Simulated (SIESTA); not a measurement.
The system is ZrB.

```xyz
2
Lattice="0.0000 2.3250 2.3250 2.3250 0.0000 2.3250 2.3250 2.3250 0.0000" Properties=species:S:1:pos:R:3 pbc="T T T"
Zr    0.0000    0.0000    0.0000
B     2.3250    2.3250    2.3250
```

Base run:

| Quantity | Value |
| --- | --- |
| Program | SIESTA 5.4.2 |
| Functional | PBE |
| Potentials or basis | PseudoDojo 0.4 standard (PBE files) |
| Basis | DZP (energy shift 0.003 Ry; two zetas on semicore shells) |
| Grid cutoff | 800 Ry |
| Energy shift | 0.003 Ry |
| k mesh | 10 × 10 × 10 |
| Occupations | fermi-dirac, width 0.05 eV |
| Spin | no spin polarisation |

Its results: band gap on the k mesh none (metal or under the smearing width); pressure 35.7 GPa.

Problem. The run is repeated on the same cell with these changes: functional from PBE to BLYP. What comes out?

Solution. Band gap on the k mesh none (metal or under the smearing width); pressure 43.9 GPa.

BLYP binds less tightly than PBE, so the same cell stands under more pressure.

Caveats: the pressure on the cell as given is tens of GPa; the basis of atomic orbitals isn't converged, which shifts pressures, moduli and gaps; the potentials were made for another functional, which shifts forces and pressure (some runs).

Wall time of the runs with 2 atoms in the input: BLYP band structure, 68 s; PBE band structure, 72 s. They ran on one thread of Arm Neoverse V2. Each time covers all that its run computed. The hosts were shared with other jobs.
